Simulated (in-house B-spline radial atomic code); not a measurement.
# Cm³⁴⁺: ionisation energy by several methods

How far do functionals differ on the ionisation energy of Cm³⁴⁺? Each run solves Cm³⁴⁺ and then the next ion ([Kr] 4d10 4f14 5s1).

The numbers are computed with in-house B-spline radial atomic code version 1 (scalar-relativistic (X2C), several functionals, spin-polarised, exact exchange averaged over the configuration; spherical all-electron atom at the radial basis limit), except any that are marked as measured or tabulated.

### 1 Starting point

- element: curium (Z = 96)
- charge: +34
- electrons: 62
- configuration: [Kr] 4d10 4f14 5s2
- nucleus: Fermi, rms radius 5.815 fm

Outer shells as boxes (Hund's rule):

[Kr] 4d10 4f14 5s2
```
[Kr] core
4d [↑↓][↑↓][↑↓][↑↓][↑↓]
4f [↑↓][↑↓][↑↓][↑↓][↑↓][↑↓][↑↓]
5s [↑↓]
```

Where spins are not typed, each open shell is filled with up spins first.

### 2 LC-ωPBE

Settings of the run:

```ini
Z = 96
electrons = 62.0
configuration = [Kr] 4d10 4f14 5s2
hamiltonian = x2c
method = lc_wpbe
spin_polarised = True
nucleus = fermi
rms_radius = 5.815319278795736
mass_number = 247
atomic_mass = 247.070352678
speed_of_light = 137.035999084
exact_exchange = averaged over the configuration
```

Command:

```bash
python run_scf.py task.json out
```

task.json lists these runs, among others, and the program works through them in turn.

Main fields of the result record, rounded:

```text
{
  "status": "converged",
  "scf [iteration, energy, orbital gradient]": [
    [1, -30476.9915985, 7.58],
    [2, -30648.1351053, 3.12],
    [3, -30689.4318675, 0.884],
    [4, -30693.1832853, 0.243],
    [5, -30693.4100194, 0.116],
    [6, -30693.4821201, 0.00391],
    [7, -30693.4821547, 4.78e-05],
    [8, -30693.4821547, 4.2e-06],
    [9, -30693.4821547, 4.82e-08]
  ],
  "energy [hartree]": {"total": -30693.4821547, "kinetic": 38635.7897495, "nuclear": -77698.4489753, "coulomb": 8854.40710619, "exact_exchange": -13.9430405403, "xc": -471.286994437},
  "orbitals [hartree, bohr; up spins, the down spins are equal]": [
    ["name", "occ", "eps", "<r>", "<r^2>", "<1/r>", "r_max"],
    ["1s up", 1.0, -4747.7232, 0.011834, 0.00020424, 155.43, 0.0064061],
    ["2s up", 1.0, -933.90952, 0.052612, 0.0033565, 37.471, 0.04494],
    ["2p up", 3.0, -778.312, 0.049702, 0.0030486, 26.274, 0.038127],
    ["3s up", 1.0, -267.43784, 0.1377, 0.021869, 13.131, 0.12827],
    ["3p up", 3.0, -224.40807, 0.1422, 0.023589, 10.216, 0.13119],
    ["3d up", 5.0, -186.59694, 0.13067, 0.019951, 9.1615, 0.1078],
    ["4s up", 1.0, -96.892045, 0.29601, 0.099003, 5.5554, 0.28411],
    ["4p up", 3.0, -82.579722, 0.31763, 0.11458, 4.5495, 0.30338],
    ["4d up", 5.0, -68.205723, 0.32773, 0.12326, 4.0525, 0.3062],
    ["4f up", 7.0, -53.905999, 0.31487, 0.11431, 3.7244, 0.26123],
    ["5s up", 1.0, -47.215401, 0.56396, 0.35455, 2.7118, 0.55943]
  ],
  "sum_r [bohr^k]": {"-1": 859.1122, "1": 14.17367, "2": 4.837793},
  "radius_at_0.001 [bohr]": 1.217,
  "radius_enclosing_fraction [bohr]": {"0.5": 0.2045, "0.9": 0.442, "0.99": 0.6945},
  "slater [hartree]": {
    "F0(4f up,4f up)": 2.8755,
    "F2(4f up,4f up)": 1.5066,
    "F4(4f up,4f up)": 0.97883,
    "F6(4f up,4f up)": 0.7147,
    "F0(4f up,4f down)": 2.8755,
    "F2(4f up,4f down)": 1.5066,
    "F4(4f up,4f down)": 0.97883,
    "F6(4f up,4f down)": 0.7147,
    "F0(4f up,5s up)": 1.8997,
    "G3(4f up,5s up)": 0.2203,
    "F0(4f up,5s down)": 1.8997,
    "F0(4f down,4f down)": 2.8755,
    "F2(4f down,4f down)": 1.5066,
    "F4(4f down,4f down)": 0.97883,
    "F6(4f down,4f down)": 0.7147,
    "F0(4f down,5s up)": 1.8997,
    "F0(4f down,5s down)": 1.8997,
    "G3(4f down,5s down)": 0.2203,
    "F0(5s up,5s up)": 1.5875,
    "F0(5s up,5s down)": 1.5875,
    "F0(5s down,5s down)": 1.5875
  },
  "ionisation_energy [hartree]": 47.7128488
}
```

It took 1.8 s on 1 thread, shared host.

The run also solves the next ion with the same method; the record keeps the difference, ionisation_energy. radius_at_0.001 is where the density falls to 0.001 electrons per bohr³.

Radial density 4πr²n(r) and radial functions P(r) = rR(r):

```
r (bohr)      4πr²n  4f down  5s down
 0.00120      56.59   0.0000   0.2974
 0.00178      80.55   0.0000   0.3499
 0.00262      108.1   0.0000   0.3953
 0.00387      134.9   0.0000   0.4206
 0.00572      151.2   0.0001   0.4011
 0.00844      147.4   0.0003   0.3048
  0.0125      128.1   0.0012   0.1003
  0.0184      124.5   0.0046  -0.1956
  0.0272      161.9   0.0171  -0.4756
  0.0401      190.3   0.0584  -0.4839
  0.0592      156.6   0.1796  -0.0047
  0.0874      162.2   0.4742   0.6482
   0.129      174.1   1.0151   0.4759
   0.191      113.9   1.6505  -0.6929
   0.281      129.0   1.8683  -0.7960
   0.415      67.22   1.3400   0.9317
   0.613      12.36   0.5173   1.5947
   0.905     0.7675   0.0798   0.5683
    1.34   0.003657   0.0029   0.0420
    1.97  3.595e-07   0.0000   0.0004
```

Clear maxima of the radial density (full grid of the record): 0.0069, 0.040, 0.11, 0.28 bohr.

### 3 PBE0

Changes to the settings of step 2:

```diff
@@ -4,3 +4,3 @@
 hamiltonian = x2c
-method = lc_wpbe
+method = pbe0
 spin_polarised = True
```

Results of the run:

```text
{
  "status": "converged",
  "scf [iteration, energy, orbital gradient]": [
    [1, -30476.2033486, 7.58],
    [2, -30649.7352228, 3.06],
    [3, -30688.9202015, 0.877],
    [4, -30692.6151319, 0.249],
    [5, -30692.8550768, 0.115],
    [6, -30692.9257412, 0.00345],
    [7, -30692.9257745, 3.93e-05],
    [8, -30692.9257745, 2.71e-06],
    [9, -30692.9257745, 4.42e-08]
  ],
  "energy [hartree]": {"total": -30692.9257745, "kinetic": 38628.9260072, "nuclear": -77692.3922008, "coulomb": 8855.23311527, "exact_exchange": -119.539102689, "xc": -365.153593467},
  "orbitals [hartree, bohr; up spins, the down spins are equal]": [
    ["name", "occ", "eps", "<r>"],
    ["1s up", 1.0, -4756.0686, 0.011833],
    ["2s up", 1.0, -937.08965, 0.052605],
    ["2p up", 3.0, -780.94421, 0.049704],
    ["3s up", 1.0, -268.90428, 0.13766],
    ["3p up", 3.0, -225.60686, 0.14218],
    ["3d up", 5.0, -187.52682, 0.13069],
    ["4s up", 1.0, -97.527537, 0.29603],
    ["4p up", 3.0, -83.079149, 0.31756],
    ["4d up", 5.0, -68.542219, 0.32757],
    ["4f up", 7.0, -54.070975, 0.31477],
    ["5s up", 1.0, -47.108371, 0.56444]
  ],
  "sum_r [bohr^k]": {"-1": 859.0179, "1": 14.17118, "2": 4.835701},
  "ionisation_energy [hartree]": 47.6387055
}
```

Wall time 1 s (1 thread, shared host).

### 4 B3LYP

Changes to the settings of step 3:

```diff
@@ -4,3 +4,3 @@
 hamiltonian = x2c
-method = pbe0
+method = b3lyp
 spin_polarised = True
```

Results of the run:

```text
{
  "status": "converged",
  "scf [iteration, energy, orbital gradient]": [
    [1, -30476.5830822, 7.59],
    [2, -30648.966193, 3.09],
    [3, -30689.2815606, 0.876],
    [4, -30693.028727, 0.249],
    [5, -30693.2631897, 0.117],
    [6, -30693.3353479, 0.00364],
    [7, -30693.3353826, 4.14e-05],
    [8, -30693.3353826, 2.67e-06],
    [9, -30693.3353826, 3.18e-08]
  ],
  "energy [hartree]": {"total": -30693.3353826, "kinetic": 38628.9167498, "nuclear": -77692.204103, "coulomb": 8855.03819506, "exact_exchange": -95.6266480922, "xc": -389.459576407},
  "orbitals [hartree, bohr; up spins, the down spins are equal]": [
    ["name", "occ", "eps", "<r>"],
    ["1s up", 1.0, -4754.3018, 0.011834],
    ["2s up", 1.0, -936.41622, 0.052609],
    ["2p up", 3.0, -780.44614, 0.049702],
    ["3s up", 1.0, -268.55558, 0.13768],
    ["3p up", 3.0, -225.33319, 0.14219],
    ["3d up", 5.0, -187.31237, 0.13068],
    ["4s up", 1.0, -97.332736, 0.29603],
    ["4p up", 3.0, -82.916995, 0.3176],
    ["4d up", 5.0, -68.419403, 0.32763],
    ["4f up", 7.0, -53.988043, 0.31481],
    ["5s up", 1.0, -47.105959, 0.56443]
  ],
  "sum_r [bohr^k]": {"-1": 859.013, "1": 14.17264, "2": 4.837364},
  "ionisation_energy [hartree]": 47.6686533
}
```

Wall time 0.78 s (1 thread, shared host).

### 5 Results

| method | rung | total energy (hartree) | ΔSCF (eV) | −ε highest (eV) | ΔSCF less tabulated (eV) |
| --- | --- | --- | --- | --- | --- |
| PBE0 | global hybrid | -30692.9258 | 1296.32 | 1281.88 (5s up) | -3.68 |
| B3LYP | global hybrid | -30693.3354 | 1297.13 | 1281.82 (5s up) | -2.87 |
| LC-ωPBE | range-separated hybrid | -30693.4822 | 1298.33 | 1284.80 (5s up) | -1.67 |

Against the tabulated ionisation energy, 1300 ± 60 eV (tabulated theoretical; NIST Atomic Spectra Database), the best here is LC-ωPBE (-1.67 eV) and the worst PBE0 (-3.68 eV, or 0.28 %). The table's own uncertainty is as large as these misses, so the order means little. Relativistic terms that these runs lack can be as large as the gaps between close methods, so the nearest may be so by luck. Spin-orbit coupling is left out.

Cost against accuracy (CPU time on one thread of a shared host; * marks runs that also wrote radial tables):

| method | CPU time | miss (eV) |
| --- | --- | --- |
| B3LYP | 0.78 s | -2.87 |
| PBE0* | 1 s | -3.68 |
| LC-ωPBE* | 1.8 s | -1.67 |
